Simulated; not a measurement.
Debugging a single point of ScIn (distorted cell) (unnamed code's Python interface).

The script, `scf_scin.py`:
```python
"""Single point of ScIn with displaced atoms."""

import dft as az
import numpy as np
from pymatgen.core import Structure
from scipy.ndimage import map_coordinates


def main() -> None:
    xtal = (
        az.Lattice.of((3.12916, 0.00012, 0.02815), (0.00012, 3.25512, -0.00479), (0.03859, -0.00656, 4.4467))
        .atom("Sc", (0.97788, 0.97892, 0.00782))
        .atom("In", (0.50556, 0.53001, 0.49483))
    )

    # settings of the run
    model = xtal.calculation()
    model = model.kpoints(5, 5, 4)
    model = model.occupations("Gaussian", width=0.1)
    model = model.functional("r2SCAN")
    model = model.pseudopotentials("paw")
    model = model.basis(530)
    model = model.correlation("mp2")
    model = model.density()
    planned = model.session().plan(threads=1)
    facts = planned.describe()
    print("plan:", facts["n_bands"], "bands,", len(facts["kpoints_frac"]), "k-points, plane waves", facts["n_pw_range"], "grid", facts["fft_dense"])
    done = planned.execute()
    summary = done.report

    print("%-22s %14.5f eV" % ("F = E - TS", summary["free_energy_ev"]))
    print("%-22s %14.5f eV" % ("E", summary["internal_energy_ev"]))
    print("%-22s %14.5f eV" % ("Harris-Foulkes", summary["harris_foulkes_ev"]))
    print("%-22s %14.5f eV" % ("Fermi level", summary["fermi_energy_ev"]))

    final = Structure(done.lattice.cell_ang, [s.symbol for s in done.lattice.sites], [s.position_frac for s in done.lattice.sites])
    # the grid holds the pseudo-density, which differs from the true one inside the cores
    rho = done.density()
    total = sum(channel.density_e_per_ang3 for channel in rho.channels[:2])
    grid_cell = np.asarray(rho.fft_grid_basis) @ done.lattice.cell_ang
    partner = min(final.get_neighbors(final[0], 5.0), key=lambda n: n.nn_distance)
    line = np.linspace(final[0].coords, partner.coords, 9)
    points = (line @ np.linalg.inv(grid_cell)) * rho.dims
    values = map_coordinates(total, points.T, order=3, mode="grid-wrap")
    print(f"from {final[0].specie} to {partner.specie}, {partner.nn_distance:.3f} A")
    for t, value in zip(np.linspace(0, partner.nn_distance, 9), values):
        print(f"{t:7.3f} A  {value:9.4f} e/A^3")

    print(model.to_yaml())

    print(model.to_python())

    distances = np.array([n.nn_distance for shell in final.get_all_neighbors(6.0) for n in shell])
    values, counts = np.unique(distances.round(2), return_counts=True)
    print("distance (A)  neighbours per atom")
    for value, count in list(zip(values, counts))[:14]:
        print(f"{value:10.2f} {count / len(final):10.2f}")

    # accept the result only where the loop met its thresholds and nothing is doubted
    problems = list(summary["published_state_doubts"])
    if not summary["converged"] or summary.get("closed_by") != "deck_thresholds":
        problems.append("loop closed by " + str(summary.get("closed_by")))
    print("accepted" if not problems else f"check before use: {problems}")


if __name__ == "__main__":
    main()
```

```console
$ python scf_scin.py
Traceback (most recent call last):
  File "scf_scin.py", line 67, in <module>
    main()
    ~~~~^^
  File "scf_scin.py", line 25, in main
    planned = model.session().plan(threads=1)
              ~~~~~~~~~~~~~^^
  ...
dft.RefusalError: invalid value for `correlation`: it needs basis.gaussian or hamiltonian.integrals
$ echo $?
1
```
(Library frames cut from the traceback.)

Why does it end like this?

The fault: a wavefunction method is asked of a plane-wave crystal. Mended:

```diff
--- before
+++ after
@@ -22,3 +22,2 @@
     model = model.basis(530)
-    model = model.correlation("mp2")
     model = model.density()
```

After the fix:

```console
$ python scf_scin.py
plan: 16 bands, 51 k-points, plane waves [1237, 1270] grid [24, 25, 36]
F = E - TS                -7753.43110 eV
E                         -7753.41754 eV
Harris-Foulkes            -7753.43110 eV
Fermi level                  11.50594 eV
from Sc to In, 2.986 A
  0.000 A     7.3388 e/A^3
  0.373 A     6.1403 e/A^3
  0.746 A     1.5219 e/A^3
  1.120 A     0.2221 e/A^3
  1.493 A     0.1901 e/A^3
  1.866 A     0.3653 e/A^3
  2.239 A     1.6529 e/A^3
  2.613 A     7.4781 e/A^3
  2.986 A    13.0559 e/A^3
crystal:
  lattice:
    - [3.12916, 0.00012, 0.02815]
    - [0.00012, 3.25512, -0.00479]
    - [0.03859, -0.00656, 4.4467]
  atoms:
    - { symbol: Sc, position: [0.97788, 0.97892, 0.00782] }
    - { symbol: In, position: [0.50556, 0.53001, 0.49483] }
basis:
  ecutwfc: 530.0
kpoints:
  mp_grid:
    grid: [5, 5, 4]
hamiltonian:
  xc: r2scan
  pseudopotentials:
    kind: paw
scf:
  occupations:
    method: gaussian
    width: 0.1
output:
  write_density: true

(
    az.Lattice.of(((3.12916, 0.00012, 0.02815), (0.00012, 3.25512, -0.00479), (0.03859, -0.00656, 4.4467)))
    .atom("Sc", (0.97788, 0.97892, 0.00782))
    .atom("In", (0.50556, 0.53001, 0.49483))
    .calculation()
    .basis(cutoff=530.0)
    .kpoints(5, 5, 4)
    .functional("r2scan")
    .pseudopotentials(kind="paw")
    .occupations(method="gaussian", width=0.1)
    .density()
)

distance (A)  neighbours per atom
      2.99       1.00
      3.10       1.00
      3.11       1.00
      3.13       2.00
      3.15       1.00
      3.16       1.00
      3.26       2.00
      3.28       2.00
      3.32       1.00
      4.45       2.00
      4.52       4.00
      5.26       1.00
      5.36       1.00
      5.38       1.00
accepted
```

Absolute energies stand on the zero of these potentials, so only differences at equal settings mean something. The run is spin-unpolarised. The mesh is modest for a metal, so energies can be off by several to tens of meV an atom and pressures by half a GPa or more; differences at equal mesh fare better. The zero of the levels is a convention of the potentials, so an absolute Fermi energy is no work function. The fields are valence quantities on the plane-wave grid; their values near the nuclei depend on the potentials. The cell is a database structure, distorted on purpose. Hardware and time: 8.1 s on 1 thread of Arm Neoverse V2, with other jobs on the host, peak memory 0.52 GiB.

(Lines on the test bed's own set-up are left out of the output.)
